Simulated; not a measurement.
# TlNiF3: a scan of the volume

This session on TlNiF3 sets out to follow energy and moments against volume.

Method: DFT PBE+U, scalar-relativistic, plane waves, PAW.

### 1 The starting structure

Symmetry: Pm-3m, No. 221, cubic system. Conventional cell: a = 4.087 Å, b = 4.087 Å, c = 4.087 Å, α = 90.00°, β = 90.00°, γ = 90.00°. Around Tl (site symmetry m-3m) lie 12 F at 2.89 Å. Ni (site symmetry m-3m) is surrounded by 6 F at 2.04 Å. F (site symmetry 4/mmm) has 2 Ni at 2.04 Å and 4 Tl at 2.89 Å as nearest neighbours.

Structure file:

```
CELL_PARAMETERS angstrom
4.08736 0.00000 0.00000
0.00000 4.08736 0.00000
0.00000 0.00000 4.08736
ATOMIC_POSITIONS crystal
Tl 0.50000 0.50000 0.50000
Ni 0.00000 0.00000 0.00000
F 0.50000 0.00000 0.00000
F 0.00000 0.50000 0.00000
F 0.00000 0.00000 0.50000
```

The structure comes from the Materials Project (structure only); it is used as listed.

### 2 The base input

Input file input.yaml:

```yaml
crystal:
  lattice:
    - [4.0873575233, 0.0, 0.0]
    - [0.0, 4.0873575233, 0.0]
    - [0.0, 0.0, 4.0873575233]
  atoms:
    - { symbol: Tl, position: [0.5, 0.5, 0.5] }
    - { symbol: Ni, position: [0.0, 0.0, 0.0], spin: 1.96 }
    - { symbol: F, position: [0.5, 0.0, 0.0] }
    - { symbol: F, position: [0.0, 0.5, 0.0] }
    - { symbol: F, position: [0.0, 0.0, 0.5] }
basis:
  ecutwfc: 420
kpoints:
  mp_grid: { grid: [6, 6, 6] }
hamiltonian:
  xc: pbe
  hubbard: { sites: [{ species: Ni, l: d, u_eff: 6.2 }] }
scf:
  occupations: { method: gaussian, width: 0.02 }
output:
  forces: true
  stress: true
  eigenvalues: true
  populations: true
  write_density: true
  write_potential: true
  elf: true
  volumetric_format: npy
magnetization:
  spin_polarized: true
```

Its results, from an earlier run: -3941.6919 eV/atom at zero smearing, pressure 5.55 GPa, largest force 0.000 eV/Å, gap on the mesh 3.29 eV, site moments Ni +1.78 μB, in 15 SCF cycles and 20 s.

### 3 V/V0 = 0.8, start: ferromagnetic

Input file input.yaml:

```yaml
crystal:
  lattice:
    - [3.7943666078, 0.0, 0.0]
    - [0.0, 3.7943666078, 0.0]
    - [0.0, 0.0, 3.7943666078]
  atoms:
    - { symbol: Tl, position: [0.5, 0.5, 0.5] }
    - { symbol: Ni, position: [0.0, 0.0, 0.0], spin: 2.0 }
    - { symbol: F, position: [0.5, 0.0, 0.0] }
    - { symbol: F, position: [0.0, 0.5, 0.0] }
    - { symbol: F, position: [0.0, 0.0, 0.5] }
basis:
  ecutwfc: 420
kpoints:
  mp_grid: { grid: [6, 6, 6] }
hamiltonian:
  xc: pbe
  hubbard: { sites: [{ species: Ni, l: d, u_eff: 6.2 }] }
scf:
  occupations: { method: gaussian, width: 0.02 }
output:
  forces: true
  stress: true
  eigenvalues: true
  populations: true
magnetization:
  spin_polarized: true
```

Launch:

```console
> dft run input.yaml --threads 1 --pin off --max-ram 2560MiB --backend cpu --events-out ev --progress --plain --runs-dir out
```

Standard output:

```text
Warning: RAYON_NUM_THREADS=1 ignored (pool sized by the plan → 1); use --threads N
Tl: projections on atomic orbitals take those of the free atom [Xe 4f14] 5d10 6s2 6p1, of charge +0.00 (hamiltonian.pseudopotentials.projection_atoms); the dataset's partial waves leave at most 3.0e-5 of an orbital's norm unspanned inside its sphere
Ni: projections on atomic orbitals take those of the free atom [Ne] 3s2 3p6 3d8 4s2, of charge +0.00 (hamiltonian.pseudopotentials.projection_atoms); the dataset's partial waves leave at most 1.6e-6 of an orbital's norm unspanned inside its sphere
F: projections on atomic orbitals take those of the free atom [He] 2s2 2p5, of charge +0.00 (hamiltonian.pseudopotentials.projection_atoms); the dataset's partial waves leave at most 1.6e-8 of an orbital's norm unspanned inside its sphere
Engine: dft, aarch64-unknown-linux-gnu
Pseudopotentials: kind: paw
Pseudopotential: Tl, paw, valence charge 13, recommended cutoff 420 eV (normal), Tl.paw
Pseudopotential: Ni, paw, valence charge 18, recommended cutoff 420 eV (normal), Ni.paw
Pseudopotential: F, paw, valence charge 7, recommended cutoff 420 eV (normal), F.paw
Functional definition: PBE
  parameter kappa = 0.804
  parameter beta = 0.06672455060314922
  exchange = pbe_x(kappa = kappa, mu = beta*pi^2/3)
  correlation = pbe_c(beta = beta)
Crystal: 5 atoms, lattice volume = 54.628 Å³
Basis set: ecut = 420 eV, 1045 PW (Γ), exchange–correlation on 54×54×54 points (8 copies of the dense FFT grid, shifted against one another)
Bands: 33, of which v1, the nominal top of the filled ones, is band 26 counted from 1 (25 counted from 0)
Symmetry: 48 space group operations
Space group: Pm-3m (ITA 221), of the structure as read, at distance tolerance 3.8e-5 Å
Magnetic group: BNS 221.92 (UNI 1594), of the structure as read, at distance tolerance 3.8e-5 Å
k-points: 20 of 216
Non-local potential: Tl, projectors of the file, l = 0: 2, l = 1: 2, l = 2: 2, l = 3: 1
Non-local potential: Ni, projectors of the file, l = 0: 3, l = 1: 2, l = 2: 3, l = 3: 1
Non-local potential: F, projectors of the file, l = 0: 2, l = 1: 2, l = 2: 1
PAW form: soft (Blöchl's): semilocal exchange-correlation on the pseudo side does not see the compensation charge
PAW one-centre angular grid: Tl, 590 points (default); XC on 64 Gauss nodes
PAW one-centre angular grid: Ni, 590 points (default); XC on 64 Gauss nodes
PAW one-centre angular grid: F, 110 points (default); XC on 64 Gauss nodes
Initial density: superposition of atomic densities (chi_scale 0.1, normalization cell, long waves kept (reshape's long-wave potential 0.03 eV rms))
Starting moments: Σ|m| = 2 μB on 1 of 5 sites
Initial wavefunctions: pseudopotential atomic-orbital guess
Functional: x = pbe(κ = 0.804, μ = 0.2195149727645171), c = pbe(β = 0.06672455060314922)
SCF iter   1: F=—  HF=-19719.632806 eV  |F-HF|=—  |Δ(HF+E_count)|=         —  Δρ=3.25e-1 (↑1.28e-1 ↓3.25e-1)  dr2=8.08e1  dr2_m=6.49e0  M=0.547 μB ∫|m|=0.570 μB  β_m=0.30  ethr=3.10e-3  ⟨swp⟩=6.6  Hψ=5394  notcnv=0
preconditioner: auto → Resta (q_TF=auto, 2.706 Å⁻¹)  ε∞=4.7  [insulator: Δε(μ)=0.021 eV  Ē_g=17.348 eV  σ=0.020 eV  W_gap=0.55  n_scr=18 (ndim 8)  ℏωp=33.3 eV  f_vac=0.000  D(μ)=3.17/eV (n_scr^D=26)  ε∞_Penn≈4.7]
spin=Collinear: Resta preconditioning applied to the charge; magnetization (m = ρ↑ − ρ↓) channel mixes plain (no charge-response kernel on spin).
SCF iter   2: F=—  HF=-19705.171465 eV  |F-HF|=—  |Δ(HF+E_count)|=    1.45e1  Δρ=7.14e-2 (↑3.89e-2 ↓7.14e-2)  dr2=3.16e0  dr2_m=3.41e-1  M=1.684 μB ∫|m|=1.696 μB  β_m=1.00  ethr=3.10e-3  ⟨swp⟩=3.9  Hψ=3371  notcnv=0  defer=99
preconditioner: auto → Kerker (q_TF=auto, 2.706 Å⁻¹)  [metal: Δε(μ)=0.019 eV  Ē_g=16.746 eV  σ=0.020 eV  W_gap=0.49  n_scr=18 (ndim 8)  ℏωp=33.3 eV  f_vac=0.000  D(μ)=6.03/eV (n_scr^D=80)]
spin=Collinear: Kerker preconditioning applied to the charge; magnetization (m = ρ↑ − ρ↓) channel mixes plain (no charge-response kernel on spin).
SCF iter   3: F=—  HF=-19705.181045 eV  |F-HF|=—  |Δ(HF+E_count)|=   9.58e-3  Δρ=4.63e-2 (↑2.89e-2 ↓4.63e-2)  dr2=1.64e0  dr2_m=2.20e-1  M=2.000 μB ∫|m|=2.025 μB  β_m=1.00  ethr=3.10e-3  ⟨swp⟩=2.8  Hψ=2914  notcnv=0  defer=96
SCF iter   4: F=—  HF=-19705.643941 eV  |F-HF|=—  |Δ(HF+E_count)|=   4.63e-1  Δρ=1.63e-2 (↑1.63e-2 ↓1.21e-2)  dr2=4.40e-1  dr2_m=6.02e-3  M=2.000 μB ∫|m|=2.029 μB  β_m=1.00  ethr=3.10e-3  ⟨swp⟩=2.5  Hψ=2793  notcnv=0  defer=93
SCF iter   5: F=—  HF=-19706.126713 eV  |F-HF|=—  |Δ(HF+E_count)|=   4.83e-1  Δρ=1.42e-2 (↑7.64e-3 ↓1.42e-2)  dr2=1.97e-1  dr2_m=1.60e-2  M=2.000 μB ∫|m|=2.034 μB  β_m=1.00  ethr=8.47e-4  ⟨swp⟩=2.7  Hψ=2572  notcnv=0  defer=91
SCF iter   6: F=—  HF=-19706.383352 eV  |F-HF|=—  |Δ(HF+E_count)|=   2.57e-1  Δρ=7.49e-3 (↑6.75e-3 ↓7.49e-3)  dr2=1.17e-1  dr2_m=4.62e-4  M=2.000 μB ∫|m|=2.031 μB  β_m=1.00  ethr=3.79e-4  ⟨swp⟩=2.8  Hψ=2221  notcnv=0  defer=91
SCF iter   7: F=—  HF=-19706.525588 eV  |F-HF|=—  |Δ(HF+E_count)|=   1.42e-1  Δρ=4.86e-3 (↑4.86e-3 ↓4.62e-3)  dr2=3.17e-2  dr2_m=4.58e-5  M=2.000 μB ∫|m|=2.029 μB  β_m=0.30  ethr=2.25e-4  ⟨swp⟩=2.9  Hψ=2623  notcnv=0  defer=89
Mixer restart at iter 7: flushing history
spin-set hold released at iteration 7 (site moments contracting): the magnetisation degrees of freedom join the quasi-Newton model from the next iteration; the mixer history was flushed
SCF iter   8: F=—  HF=-19706.618317 eV  |F-HF|=—  |Δ(HF+E_count)|=   9.27e-2  Δρ=2.87e-3 (↑2.87e-3 ↓2.08e-3)  dr2=1.37e-2  dr2_m=4.21e-4  M=2.000 μB ∫|m|=2.029 μB  β_m=0.65  ethr=6.10e-5  ⟨swp⟩=2.7  Hψ=1989  notcnv=0  defer=89
SCF iter   9: F=—  HF=-19706.723260 eV  |F-HF|=—  |Δ(HF+E_count)|=   1.05e-1  Δρ=2.43e-3 (↑2.43e-3 ↓1.45e-3)  dr2=5.71e-3  dr2_m=2.78e-4  M=2.000 μB ∫|m|=2.028 μB  β_m=0.64  ethr=2.63e-5  ⟨swp⟩=2.5  Hψ=2524  notcnv=0  defer=89
SCF iter  10: F=—  HF=-19706.722000 eV  |F-HF|=—  |Δ(HF+E_count)|=   1.26e-3  Δρ=9.35e-4 (↑6.00e-4 ↓9.35e-4)  dr2=2.60e-3  dr2_m=7.18e-5  M=2.000 μB ∫|m|=2.027 μB  β_m=0.74  ethr=1.10e-5  ⟨swp⟩=2.5  Hψ=2849  notcnv=0  defer=89
SCF iter  11: F=—  HF=-19706.721320 eV  |F-HF|=—  |Δ(HF+E_count)|=   6.80e-4  Δρ=5.57e-4 (↑5.57e-4 ↓5.51e-4)  dr2=8.28e-4  dr2_m=6.75e-7  M=2.000 μB ∫|m|=2.026 μB  β_m=0.81  ethr=5.00e-6  ⟨swp⟩=2.0  Hψ=1853  notcnv=0  defer=89
SCF iter  12: F=—  HF=-19706.720983 eV  |F-HF|=—  |Δ(HF+E_count)|=   3.38e-4  Δρ=2.20e-4 (↑1.43e-4 ↓2.20e-4)  dr2=1.09e-4  dr2_m=5.42e-6  M=2.000 μB ∫|m|=2.026 μB  β_m=0.90  ethr=1.59e-6  ⟨swp⟩=2.2  Hψ=2135  notcnv=0  defer=89
SCF iter  13: F=—  HF=-19706.720947 eV  |F-HF|=—  |Δ(HF+E_count)|=   3.55e-5  Δρ=3.99e-5 (↑3.76e-5 ↓3.99e-5)  dr2=3.15e-6  dr2_m=1.65e-7  M=2.000 μB ∫|m|=2.026 μB  β_m=0.95  ethr=2.10e-7  ⟨swp⟩=2.0  Hψ=1790  notcnv=0  defer=89
SCF iter  14: F=—  HF=-19706.720947 eV  |F-HF|=—  |Δ(HF+E_count)|=   1.80e-7  Δρ=1.80e-5 (↑1.23e-5 ↓1.80e-5)  dr2=2.87e-7  dr2_m=9.80e-9  M=2.000 μB ∫|m|=2.026 μB  β_m=0.98  ethr=6.06e-9  ⟨swp⟩=2.1  Hψ=1980  notcnv=0  defer=89
SCF iter  15: F=-19706.720947 eV  HF=-19706.720947 eV  |F-HF|=4.59e-9  |Δ(HF+E_count)|=   6.54e-8  Δρ=1.92e-6 (↑1.82e-6 ↓1.92e-6)  dr2=4.84e-9  dr2_m=1.27e-10  M=2.000 μB ∫|m|=2.026 μB  ethr=1.92e-10  ⟨swp⟩=9.9  Hψ=5843  notcnv=0
SCF 1 converged in 15 iterations: F = -19706.720947 eV  dr2 = 4.84e-9
Symmetry: 8 space group operations
k-points: 44 of 216
Initial density: read from a saved state, or passed on in memory by an earlier SCF of this step, an earlier step, the calling program or the single point that the run made first
Starting moments: Σ|m| = 2 μB on 1 of 5 sites; this step starts from the density that it was given
Initial wavefunctions: those read from a saved state, or passed on in memory by an earlier step or the calling program
iter 1 solved again at ethr=9.30e-12 eV; its pass at ethr=1.92e-6 eV (dr2=4.84e-9 eV) is discarded
SCF iter   1: F=—  HF=-19706.720947 eV  |F-HF|=—  |Δ(HF+E_count)|=         —  Δρ=1.92e-6 (↑1.82e-6 ↓1.92e-6)  dr2=4.84e-9  dr2_m=1.27e-10  M=2.000 μB ∫|m|=2.026 μB  ethr=9.30e-12  ⟨swp⟩=1.0  Hψ=13928  notcnv=0
preconditioner: auto → Resta (q_TF=auto, 2.706 Å⁻¹)  ε∞=4.7  [insulator: Δε(μ)=3.031 eV  Ē_g=17.222 eV  σ=0.020 eV  W_gap=1.00  n_scr=18 (ndim 8)  ℏωp=33.3 eV  f_vac=0.000  D(μ)=0.00/eV (n_scr^D=0)  ε∞_Penn≈4.7]
spin=Collinear: Resta preconditioning applied to the charge; magnetization (m = ρ↑ − ρ↓) channel mixes plain (no charge-response kernel on spin).
an SCF along what the orbitals of the run's state read of its open shells (or to have them read: on a GPU, or by another smearing), with 40 of the crystal's symmetry operations given up (44 k-points in place of 20), reached no lower state that the run goes on to. This is no proof of a minimum
SCF converged after 15 iterations
Magnetization: 2.0000 μB (27.0000 up, 25.0000 down)
Absolute magnetization: 2.0250 μB (∫|ρ↑−ρ↓|, with the PAW one-centre terms)
Spin contamination: 0.0013 ħ² per cell (⟨S²⟩ above its minimum at these occupations)
Per-site moments (μB) at R_I (Å): [(-0.000856694862332245, 1.1067467229568106), (1.728436557005205, 0.78258811285875), (0.0583317591174796, 0.78258811285875), (0.058331759117479835, 0.78258811285875), (0.058331759117479384, 0.78258811285875)]
Free energy (F): -19706.720947 eV
Harris-Foulkes:  -19706.720947 eV  (|F-HF|=4.59e-9)
Internal energy: -19706.720947 eV  (E = F + TS)
E sigma→0 (E₀):  -19706.720947 eV
Fermi energy:    12.800707 eV
--- Per-component energies (eV) ---
  E_band       = -373.061068
  E_kinetic    = 1238.894423
  E_local      = -6691.042883  (includes V_loc(G=0)·N_el)
  E_nonlocal   = 1185.517121
  E_hartree    = 2736.496729
  E_xc         = -557.756046
  E_vxc        = -561.767199  (∫ρ·V_xc dr)
  E_hubbard    = 0.652479  (on-site DFT+U / exact-exchange correction)
  E_vhub       = -24.104135  (the Hubbard potential's part of the band-sum identity)
  E_paw        = -12395.625948  (= ΣΔE_a)
  E_vpaw       = -993.555907  (= ΣTr[D̂ρ^β])
  E_aug_tail   = 0.006134  (compensation charges beyond the density's cutoff)
  E_ewald      = -5223.862958
  E_smearing   = -0.000000  (= −TS)
  E_closure    = 0.000000  (closes the sum)
  Σ components = -19706.720947   (vs F -19706.720947, Δ=0.00e0)
--- Forces (eV/Å), atoms counted from 1 ---
  atom   1  Tl     0.00000000     0.00000000     0.00000000
  atom   2  Ni    -0.00000000     0.00000000    -0.00000000
  atom   3  F     -0.00000000    -0.00000000     0.00000000
  atom   4  F      0.00000000    -0.00000000    -0.00000000
  atom   5  F      0.00000000     0.00000000     0.00000000
  max |Σ_I F_I| component: 1.25e-28 eV/Å
--- Stress (GPa, compression-positive) ---
       42.008439       0.000000       0.000000
        0.000000      42.008439       0.000000
        0.000000       0.000000      42.008439
  P = ⅓ Tr σ = 42.0084 GPa (420.084 kbar)
--- Band table (eV; the first three rows and the last of 40) ---
  k-point 0 ↑: bands = ["-93.3657", "-53.7588", "-53.7588", "-53.7588", "-13.0507", "-12.1550", "-12.1550", "1.9404", "1.9404", "2.0931", "2.0931", "2.0931", "4.4223", "4.4223", "4.4223", "5.5616", "5.5616", "5.8206", "5.8206", "5.8206", "7.0260", "7.0260", "7.0260", "7.1608", "7.1608", "7.1608", "7.4665", "18.8016", "20.6530", "20.6530", "20.6530", "23.1155", "23.1155"]
  k-point 1 ↑: bands = ["-93.3657", "-53.7591", "-53.7588", "-53.7588", "-12.9781", "-12.1636", "-12.1492", "1.8775", "1.9930", "1.9947", "1.9947", "2.1004", "3.6036", "4.5104", "4.5104", "5.4084", "5.5614", "5.5993", "5.5993", "5.8133", "7.0752", "7.0819", "7.1709", "7.1709", "7.3595", "7.3595", "8.7361", "18.2103", "19.9774", "20.4798", "20.4798", "23.4280", "24.6491"]
  k-point 2 ↑: bands = ["-93.3657", "-53.7596", "-53.7588", "-53.7588", "-12.8146", "-12.1956", "-12.1376", "1.7557", "1.8212", "1.8212", "2.0981", "2.1151", "2.6566", "4.6366", "4.6366", "4.6656", "5.3208", "5.3208", "5.5610", "5.7985", "7.1708", "7.3399", "7.3399", "7.7454", "7.7454", "7.9475", "10.1831", "16.1580", "20.1278", "20.1278", "20.7963", "24.1820", "26.1121"]
  k-point 19 ↓: bands = ["-91.0353", "-51.4887", "-51.4887", "-51.4887", "-12.0619", "-12.0619", "-12.0619", "2.1084", "2.1084", "2.1084", "2.2451", "2.2451", "2.8419", "3.7552", "3.7552", "3.7552", "5.5630", "5.5630", "7.9013", "7.9013", "7.9013", "8.5101", "8.5101", "8.5101", "9.1167", "16.2884", "16.2884", "18.6367", "18.6367", "18.6367", "21.9550", "21.9550", "21.9550"]
Occupation matrices written to <dir>
--- Löwdin populations: 5 sites ---
  site symbol       q [e]    m [muB]
     0     Tl     12.6610    -0.0025
     1     Ni     16.5882     1.7625
     2      F      7.5417     0.0783
     3      F      7.5417     0.0783
     4      F      7.5417     0.0783
  spilling = 0.002416 (of n_electrons = 52.000000)
```

Wall time 16 s (1 thread of Arm Neoverse V1, shared host); peak memory 0.57 GiB.

This run gives -3941.3442 eV/atom at zero smearing, pressure 42.01 GPa and a gap of 3.03 eV on the mesh. Site moments in spheres: Ni +1.73, F +0.06 (×3) μB; cell moment 2.00 μB.

[end of part 1 of 4]
